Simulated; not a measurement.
# AsH₂ (doublet): correlated methods under varied settings at angle H2–As1–H3 = 122.9°

Aim: run AsH₂ (doublet) at one geometry under a spread of methods and options, and see what each costs and gives.

Program: an electronic-structure code, Gaussian basis. Level of theory: the settings change from run to run. These are calculated values, not measurements.

11 further runs of the same task are left out: 7 that didn't finish, 4 set aside as unsound or not needed.

## 1. What is computed

The geometry derives from a PBE0/def2-TZVP stationary point (not a proven minimum). One angle is set to the value named; bond lengths are kept. No spin-orbit coupling is included. The filled d shell of As may be among the frozen orbitals whatever the setting's name suggests; the logs give the count.

3 atoms, charge 0, spin multiplicity 2.

Atoms are counted from 1 here; the program's logs count them from 0.

Bond lengths: As1–H2 1.526 Å, As1–H3 1.526 Å. Angles: H2–As1–H3 122.9°.

## 2. CCSD on UHF/cc-pVDZ

Contents of in.yaml:

```yaml
crystal:
  periodic: [false, false, false]
  atoms:
    - {symbol: As, position_ang: [0.000000, -0.019113, 0.000000]}
    - {symbol: H, position_ang: [0.000000, 0.710360, -1.340716]}
    - {symbol: H, position_ang: [0.000000, 0.710347, 1.340722]}
basis:
  gaussian: {orbitals: cc-pVDZ}
magnetization: {spin_polarized: true, initial_magnetization: 1}
correlation: {method: ccsd, electrons: valence, diis_vectors: 2}
```

Started as:

```console
$ dft run in.yaml --threads 1 --pin off --events-out ev --progress --plain --max-ram 2393MiB
```

Log:

```text
Functional definition: HF
  name "HF"
  cite "Fock, Z. Phys. 61, 126 (1930) doi:10.1007/BF01340294"
  parent pbe
  exchange = exact_x
  correlation = 0
417 factors; integrals over basis functions are off by at most 7.6e-4 eV
mean field evaluation 1: about -60824.8235 eV, gradient 6.2e0 eV
mean field evaluation 2: about -60824.8240 eV, gradient 6.2e0 eV
mean field evaluation 4: about -60825.2461 eV, gradient 5.2e-1 eV
mean field evaluation 8: about -60825.2506 eV, gradient 1.1e-6 eV
mean field evaluation 16: about -60823.2017 eV, gradient 2.7e0 eV
mean field evaluation 32: about -60823.3201 eV, gradient 3.8e-2 eV
mean field -60825.25055822 eV, -2235.2867291791 hartree, gradient 8.5e-6 eV, S^2 0.762768; 1 other end points of the search recorded, 0 dependent functions left out
determinant -60825.25055822 eV, -2235.2867291791 hartree, with singles and doubles -60829.04542539 eV, -2235.4261879751 hartree
determinant -60823.32014247 eV, -2235.2157877086 hartree, with singles and doubles -60827.11347957 eV, -2235.3551902759 hartree
9 core orbitals not correlated: weight in the atoms' cores, before any rotation towards them, 1.000 or more for the frozen orbitals, at most 0.000 for the correlated occupied ones
reference -60825.25055822 eV, -2235.2867291791 hartree; 9, 8 occupied and 19, 20 virtual orbitals, 417 factors
second order -3.14946849 eV of doubles, -0.00000000 eV of singles
cycle   1  -3.79493455 eV  change   -6.7e-5 eV  update   2.8e-4
cycle   2  -3.79498902 eV  change   -5.4e-5 eV  update   1.9e-4
cycle   3  -3.79497959 eV  change    9.4e-6 eV  update   4.3e-5
cycle   4  -3.79497901 eV  change    5.8e-7 eV  update   1.8e-5
Total energy: -60829.04553723 eV, -2235.4261920854 hartree
```

It took 3.1 s on 1 thread of Intel Xeon at 2.50GHz, shared host.

From the report: ⟨S²⟩ of the determinant 0.763 (pure doublet: 0.75); correlation -3.7950 eV; T1 0.008; largest double amplitude 0.06.

## 3. CCSD(T) on ROHF/cc-pVDZ

in.yaml, as its differences from that of step 2:

```diff
@@ -8,3 +8,4 @@
   gaussian: {orbitals: cc-pVDZ}
-magnetization: {spin_polarized: true, initial_magnetization: 1}
-correlation: {method: ccsd, electrons: valence, diis_vectors: 2}
+magnetization: {spin_polarized: false, initial_magnetization: 1}
+correlation: {method: ccsd_t, electrons: outside_noble_gas}
+accuracy: high
```

Same command.

Log (excerpt; [...] marks lines left out):

```text
Functional definition: HF
  name "HF"
  cite "Fock, Z. Phys. 61, 126 (1930) doi:10.1007/BF01340294"
  parent pbe
[...]
717 factors; integrals over basis functions are off by at most 4.8e-9 eV
[...]
mean field -60825.13955994 eV, -2235.2826500673 hartree, gradient 2.9e-8 eV, S^2 0.750000; 3 other end points of the search recorded, 0 dependent functions left out
determinant -60825.13955994 eV, -2235.2826500673 hartree, with singles and doubles -60828.59112930 eV, -2235.4094929017 hartree
determinant -60823.20932356 eV, -2235.2117151887 hartree, with singles and doubles -60826.66105302 eV, -2235.3385639068 hartree
14 core orbitals not correlated: weight in the atoms' cores, before any rotation towards them, 1.000 or more for the frozen orbitals, at most 0.000 for the correlated occupied ones
reference -60825.13955994 eV, -2235.2826500673 hartree; 4, 3 occupied and 19, 20 virtual orbitals, 717 factors
second order -2.72713132 eV of doubles, -0.06342269 eV of singles
cycle   1  -3.45167201 eV  change   -1.0e-4 eV  update   2.7e-4
[...]
cycle  16  -3.45173914 eV  change   4.3e-10 eV  update  4.6e-10
perturbative correction -0.07160210 eV, -0.0026313286 hartree
Total energy: -60828.66290117 eV, -2235.4121304694 hartree
```

Wall time 4.5 s (1 thread of Intel Xeon at 2.50GHz, shared host).

From the report: correlation -3.5233 eV; T1 0.017; largest double amplitude 0.06.

## 4. CISD/def2-SVPD

in.yaml, as its differences from that of step 3:

```diff
@@ -7,5 +7,4 @@
 basis:
-  gaussian: {orbitals: cc-pVDZ}
+  gaussian: {orbitals: def2-SVPD}
 magnetization: {spin_polarized: false, initial_magnetization: 1}
-correlation: {method: ccsd_t, electrons: outside_noble_gas}
-accuracy: high
+correlation: {active_space: {ras: {orbitals: [3, 1, 36], electrons: 7, max_holes: 2, max_particles: 2}, fixed_orbitals: true}}
```

The command is unchanged.

Log:

```text
Functional definition: HF
  name "HF"
  cite "Fock, Z. Phys. 61, 126 (1930) doi:10.1007/BF01340294"
  parent pbe
  exchange = exact_x
  correlation = 0
520 factors; integrals over basis functions are off by at most 9.4e-4 eV
mean field evaluation 1: about -60818.0722 eV, gradient 7.7e0 eV
mean field evaluation 2: about -60818.0734 eV, gradient 7.7e0 eV
mean field evaluation 4: about -60818.4115 eV, gradient 8.5e-1 eV
mean field evaluation 8: about -60818.4147 eV, gradient 3.3e-4 eV
mean field evaluation 16: about -60818.2144 eV, gradient 3.0e0 eV
mean field -60818.41467168 eV, -2235.0355149822 hartree, gradient 6.6e-7 eV, S^2 0.750000; 2 other end points of the search recorded, 0 dependent functions left out
reference -60818.41467168 eV, -2235.0355149822 hartree; 18, 17 occupied and 36, 37 virtual orbitals, 520 factors
state -60821.89023852 eV, -2235.1632397077 hartree
Total energy: -60821.89023852 eV, -2235.1632397077 hartree
```

Run time: 3.5 s. Hardware: 1 thread of Intel Xeon at 2.50GHz, shared host.

From the report: 8,579 determinants.

## 5. CCSD on ROHF/cc-pVDZ

Contents of in.yaml:

```yaml
crystal:
  periodic: [false, false, false]
  atoms:
    - {symbol: As, position_ang: [0.000000, -0.019113, 0.000000]}
    - {symbol: H, position_ang: [0.000000, 0.710360, -1.340716]}
    - {symbol: H, position_ang: [0.000000, 0.710347, 1.340722]}
basis:
  gaussian: {orbitals: cc-pVDZ}
magnetization: {spin_polarized: false, initial_magnetization: 1}
correlation: {method: ccsd, electrons: outside_noble_gas}
accuracy: high
scf: {lower_state_search: full}
```

Launched as before.

Log (excerpt; [...] marks lines left out):

```text
Functional definition: HF
  name "HF"
  cite "Fock, Z. Phys. 61, 126 (1930) doi:10.1007/BF01340294"
  parent pbe
[...]
717 factors; integrals over basis functions are off by at most 4.8e-9 eV
[...]
mean field -60825.13955994 eV, -2235.2826500673 hartree, gradient 2.9e-8 eV, S^2 0.750000; 6 other end points of the search recorded, 0 dependent functions left out
determinant -60825.13955994 eV, -2235.2826500673 hartree, with singles and doubles -60828.59112930 eV, -2235.4094929017 hartree
determinant -60823.20932356 eV, -2235.2117151887 hartree, with singles and doubles -60826.66105302 eV, -2235.3385639068 hartree
14 core orbitals not correlated: weight in the atoms' cores, before any rotation towards them, 1.000 or more for the frozen orbitals, at most 0.000 for the correlated occupied ones
reference -60825.13955994 eV, -2235.2826500673 hartree; 4, 3 occupied and 19, 20 virtual orbitals, 717 factors
second order -2.72713132 eV of doubles, -0.06342269 eV of singles
cycle   1  -3.45167201 eV  change   -1.0e-4 eV  update   2.7e-4
[...]
cycle  16  -3.45173914 eV  change   4.3e-10 eV  update  4.6e-10
Total energy: -60828.59129907 eV, -2235.4094991409 hartree
```

Wall time 5.5 s (1 thread of Intel Xeon at 2.50GHz, shared host).

From the report: correlation -3.4517 eV; T1 0.017; largest double amplitude 0.06.

## 6. CCSD(T) on UHF/def2-TZVP

Contents of in.yaml:

```yaml
crystal:
  periodic: [false, false, false]
  atoms:
    - {symbol: As, position_ang: [0.000000, -0.019113, 0.000000]}
    - {symbol: H, position_ang: [0.000000, 0.710360, -1.340716]}
    - {symbol: H, position_ang: [0.000000, 0.710347, 1.340722]}
basis:
  gaussian: {orbitals: def2-TZVP}
magnetization: {spin_polarized: true, initial_magnetization: 1}
correlation: {method: ccsd_t, electrons: outside_noble_gas}
```

The command is unchanged.

Log (excerpt; [...] marks lines left out):

```text
Functional definition: HF
  name "HF"
  cite "Fock, Z. Phys. 61, 126 (1930) doi:10.1007/BF01340294"
  parent pbe
[...]
422 factors; integrals over basis functions are off by at most 8.3e-4 eV
[...]
mean field -60826.11639617 eV, -2235.3185481366 hartree, gradient 3.5e-6 eV, S^2 0.766327; 1 other end points of the search recorded, 0 dependent functions left out
determinant -60826.11639617 eV, -2235.3185481366 hartree, with singles and doubles -60830.12084955 eV, -2235.4657090842 hartree
determinant -60824.22068633 eV, -2235.2488820851 hartree, with singles and doubles -60828.27591414 eV, -2235.3979089585 hartree
14 core orbitals not correlated: weight in the atoms' cores, before any rotation towards them, 1.000 or more for the frozen orbitals, at most 0.000 for the correlated occupied ones
reference -60826.11639617 eV, -2235.3185481366 hartree; 4, 3 occupied and 42, 43 virtual orbitals, 422 factors
second order -3.26869939 eV of doubles, -0.00000000 eV of singles
cycle   1  -3.95418820 eV  change   -2.3e-1 eV  update   1.7e-2
[...]
cycle   8  -3.96529000 eV  change    4.2e-6 eV  update   4.6e-6
perturbative correction -0.12211964 eV, -0.0044878140 hartree
Total energy: -60830.20380580 eV, -2235.4687576702 hartree
```

It took 5.5 s on 1 thread of Intel Xeon at 2.50GHz, shared host.

From the report: ⟨S²⟩ of the determinant 0.766 (pure doublet: 0.75); correlation -4.0874 eV; T1 0.014; largest double amplitude 0.05.

## 7. NEVPT4(SD)(3,2)/def2-mTZVP

Contents of in.yaml:

```yaml
crystal:
  periodic: [false, false, false]
  atoms:
    - {symbol: As, position_ang: [0.000000, -0.019113, 0.000000]}
    - {symbol: H, position_ang: [0.000000, 0.710360, -1.340716]}
    - {symbol: H, position_ang: [0.000000, 0.710347, 1.340722]}
basis:
  gaussian: {orbitals: def2-mTZVP}
magnetization: {spin_polarized: false, initial_magnetization: 1}
correlation: {method: fic_nevpt4_sd, electrons: outside_noble_gas, active_space: {window: {electrons: 3, orbitals: 2}}}
```

The command is unchanged.

Log:

```text
Functional definition: HF
  name "HF"
  cite "Fock, Z. Phys. 61, 126 (1930) doi:10.1007/BF01340294"
  parent pbe
  exchange = exact_x
  correlation = 0
447 factors; integrals over basis functions are off by at most 4.3e-4 eV
mean field evaluation 1: about -60825.3823 eV, gradient 8.0e0 eV
mean field evaluation 2: about -60825.3822 eV, gradient 8.0e0 eV
mean field evaluation 4: about -60825.7404 eV, gradient 8.0e-1 eV
mean field evaluation 8: about -60825.7418 eV, gradient 1.9e-3 eV
mean field -60825.74177227 eV, -2235.3047809623 hartree, gradient 2.2e-6 eV, S^2 0.750000; 0 other end points of the search recorded, 0 dependent functions left out
reference -60825.74177227 eV, -2235.3047809623 hartree; 18, 17 occupied and 24, 25 virtual orbitals, 447 factors
state -60825.74177227 eV, -2235.3047809623 hartree
state -60825.74177227 eV, -2235.3047809623 hartree; corrected -60828.88815328 eV, -2235.4204083318 hartree
WARN: 1 active orbitals are nearly empty or full. The corrections depend on them more than the energy does, and are more stable in an active space without them
Total energy: -60828.88815328 eV, -2235.4204083318 hartree
```

Wall time 2.6 s (1 thread of Intel Xeon at 2.50GHz, shared host).

From the report: 1 determinant; active occupations 2.00, 1.00. The report marks this result as in doubt.

## 8. CCSD on ROHF/cc-pVDZ

Contents of in.yaml:

```yaml
crystal:
  periodic: [false, false, false]
  atoms:
    - {symbol: As, position_ang: [0.000000, -0.019113, 0.000000]}
    - {symbol: H, position_ang: [0.000000, 0.710360, -1.340716]}
    - {symbol: H, position_ang: [0.000000, 0.710347, 1.340722]}
basis:
  gaussian: {orbitals: cc-pVDZ}
magnetization: {spin_polarized: false, initial_magnetization: 1}
correlation: {method: ccsd, electrons: all}
output: {forces: true}
```

Same command.

Log (excerpt; [...] marks lines left out):

```text
Functional definition: HF
  name "HF"
  cite "Fock, Z. Phys. 61, 126 (1930) doi:10.1007/BF01340294"
  parent pbe
[...]
417 factors; integrals over basis functions are off by at most 7.6e-4 eV
[...]
mean field -60825.13951438 eV, -2235.2826483932 hartree, gradient 8.1e-7 eV, S^2 0.750000; 3 other end points of the search recorded, 0 dependent functions left out
determinant -60825.13951438 eV, -2235.2826483932 hartree, with singles and doubles -60829.28800455 eV, -2235.4351025950 hartree
determinant -60823.20927713 eV, -2235.2117134824 hartree, with singles and doubles -60827.35615691 eV, -2235.3641085037 hartree
reference -60825.13951438 eV, -2235.2826483932 hartree; 18, 17 occupied and 19, 20 virtual orbitals, 417 factors
second order -3.47575808 eV of doubles, -0.06607151 eV of singles
cycle   1  -4.14856228 eV  change   -7.2e-5 eV  update   3.1e-4
[...]
cycle   8  -4.14862560 eV  change    9.7e-7 eV  update   2.8e-7
[...]
Total energy: -60829.28813998 eV, -2235.4351075719 hartree
Atom 0 at     0.000000    -0.019113     0.000000 Å, force    -0.000000    -2.603709    -0.000012 eV/Å
Atom 1 at     0.000000     0.710360    -1.340716 Å, force     0.000000     1.301851     0.679637 eV/Å
Atom 2 at     0.000000     0.710347     1.340722 Å, force     0.000000     1.301858    -0.679625 eV/Å
Dipole moment:     0.000000     0.182604     0.000001 e Å
```

Run time: 16 s. Hardware: 1 thread of Intel Xeon at 2.50GHz, shared host.

From the report: correlation -4.1486 eV; T1 0.008; largest double amplitude 0.06.

## 9. CCSD(T) on UHF/def2-TZVP

Contents of in.yaml:

```yaml
crystal:
  periodic: [false, false, false]
  atoms:
    - {symbol: As, position_ang: [0.000000, -0.019113, 0.000000]}
    - {symbol: H, position_ang: [0.000000, 0.710360, -1.340716]}
    - {symbol: H, position_ang: [0.000000, 0.710347, 1.340722]}
basis:
  gaussian: {orbitals: def2-TZVP}
magnetization: {spin_polarized: true, initial_magnetization: 1}
correlation: {method: ccsd_t, electrons: outside_noble_gas}
output: {forces: true}
```

Launched as before.

Log (excerpt; [...] marks lines left out):

```text
Functional definition: HF
  name "HF"
  cite "Fock, Z. Phys. 61, 126 (1930) doi:10.1007/BF01340294"
  parent pbe
[...]
422 factors; integrals over basis functions are off by at most 8.3e-4 eV
[...]
mean field -60826.11639617 eV, -2235.3185481366 hartree, gradient 3.5e-6 eV, S^2 0.766327; 1 other end points of the search recorded, 0 dependent functions left out
determinant -60826.11639617 eV, -2235.3185481366 hartree, with singles and doubles -60830.12084955 eV, -2235.4657090842 hartree
determinant -60824.22068633 eV, -2235.2488820851 hartree, with singles and doubles -60828.27591414 eV, -2235.3979089585 hartree
14 core orbitals not correlated: weight in the atoms' cores, before any rotation towards them, 1.000 or more for the frozen orbitals, at most 0.000 for the correlated occupied ones
reference -60826.11639617 eV, -2235.3185481366 hartree; 4, 3 occupied and 42, 43 virtual orbitals, 422 factors
second order -3.26869939 eV of doubles, -0.00000000 eV of singles
cycle   1  -3.95418819 eV  change   -2.3e-1 eV  update   1.7e-2
[...]
cycle   9  -3.96528871 eV  change    1.3e-6 eV  update   1.4e-6
perturbative correction -0.12211960 eV, -0.0044878124 hartree
[...]
Total energy: -60830.20380447 eV, -2235.4687576212 hartree
Atom 0 at     0.000000    -0.019113     0.000000 Å, force    -0.000000    -2.545263    -0.000012 eV/Å
Atom 1 at     0.000000     0.710360    -1.340716 Å, force    -0.000000     1.272628     0.623042 eV/Å
Atom 2 at     0.000000     0.710347     1.340722 Å, force     0.000000     1.272634    -0.623030 eV/Å
Dipole moment:     0.000000     0.158690     0.000001 e Å
```

Wall time 9 s (1 thread of Intel Xeon at 2.50GHz, shared host).

From the report: ⟨S²⟩ of the determinant 0.766 (pure doublet: 0.75); correlation -4.0874 eV; T1 0.014; largest double amplitude 0.05.

## 10. CCSD/6-31G

in.yaml, as its differences from that of step 9:

```diff
@@ -7,5 +7,5 @@
 basis:
-  gaussian: {orbitals: def2-TZVP}
+  gaussian: {orbitals: 6-31G}
 magnetization: {spin_polarized: true, initial_magnetization: 1}
-correlation: {method: ccsd_t, electrons: outside_noble_gas}
-output: {forces: true}
+hamiltonian: {xc: {name: B3LYP}, pseudopotentials: {relativity: scalar}}
+correlation: {method: ccsd, electrons: valence}
```

The command is unchanged.

Log (excerpt; [...] marks lines left out):

```text
Functional definition: B3LYP
  name "B3LYP"
  cite "Stephens, Devlin, Chabalowski & Frisch, J. Phys. Chem. 98, 11623 (1994) doi:10.1021/j100096a001"
  cite "Becke, Phys. Rev. A 38, 3098 (1988) doi:10.1103/PhysRevA.38.3098"
  cite "Lee, Yang & Parr, Phys. Rev. B 37, 785 (1988) doi:10.1103/PhysRevB.37.785"
  cite "Vosko, Wilk & Nusair, Can. J. Phys. 58, 1200 (1980) doi:10.1139/p80-159"
[...]
317 factors; integrals over basis functions are off by at most 3.0e-4 eV
[...]
mean field -61399.28276925 eV, -2256.3820238414 hartree, gradient 1.4e-6 eV, S^2 0.751610; 0 other end points of the search recorded, 0 dependent functions left out
9 core orbitals not correlated: weight in the atoms' cores, before any rotation towards them, 1.000 or more for the frozen orbitals, at most 0.000 for the correlated occupied ones
reference -61352.46421565 eV, -2254.6614737313 hartree; 9, 8 occupied and 15, 16 virtual orbitals, 317 factors
second order -5.49155976 eV of doubles, -0.15267039 eV of singles
cycle   1  -5.52027057 eV  change    1.2e-1 eV  update   5.1e-2
[...]
cycle  10  -5.73218851 eV  change   -8.9e-6 eV  update   8.0e-6
Total energy: -61358.19640416 eV, -2254.8721277735 hartree
Relativity: scalar
```

Wall time 2.7 s (1 thread of Intel Xeon at 2.50GHz, shared host).

From the report: ⟨S²⟩ of the determinant 0.752 (pure doublet: 0.75); correlation -5.7322 eV; T1 0.011; largest double amplitude 0.07. The orbitals are Kohn-Sham ones, so correlation energy and T1 don't compare with those on Hartree-Fock orbitals.

## 11. The runs in one table

Where basis and cores are those of an earlier FCI/cc-pVDZ run (-60828.6809 eV), and the state is the same kind, the miss against it is given. † marks a result that the program doubts.

```csv
level,correlated,functions,energy (eV),from FCI (meV),time
CCSD on UHF/cc-pVDZ,valence,37,-60829.0455,,3.1 s
CCSD(T) on ROHF/cc-pVDZ,outside noble gas,37,-60828.6629,18.0,4.5 s
CISD/def2-SVPD,outside noble gas,54,-60821.8902,,3.5 s
CCSD on ROHF/cc-pVDZ,outside noble gas,37,-60828.5913,89.6,5.5 s
CCSD(T) on UHF/def2-TZVP,outside noble gas,60,-60830.2038,,5.5 s
"NEVPT4(SD)(3,2)/def2-mTZVP †",outside noble gas,42,-60828.8882,,2.6 s
CCSD on ROHF/cc-pVDZ,all,37,-60829.2881,,16 s
CCSD(T) on UHF/def2-TZVP,outside noble gas,60,-60830.2038,,9 s
"CCSD/6-31G (on B3LYP orbitals, relativity set)",valence,33,-61358.1964,,2.7 s
```

## 12. Summary of results

| quantity | value |
| --- | --- |
| runs | 9 |
| quickest | NEVPT4(SD)(3,2)/def2-mTZVP †, 2.6 s |
| slowest | CCSD on ROHF/cc-pVDZ, 16 s |

**Reading.** Total energies in different bases, with other cores or another treatment of relativity can't be set against each other. CCSD on ROHF/cc-pVDZ took 6 times as long as NEVPT4(SD)(3,2)/def2-mTZVP †; the jobs differ in more than the method. Among the correlated runs with a miss given, it spans +18 to +90 meV.
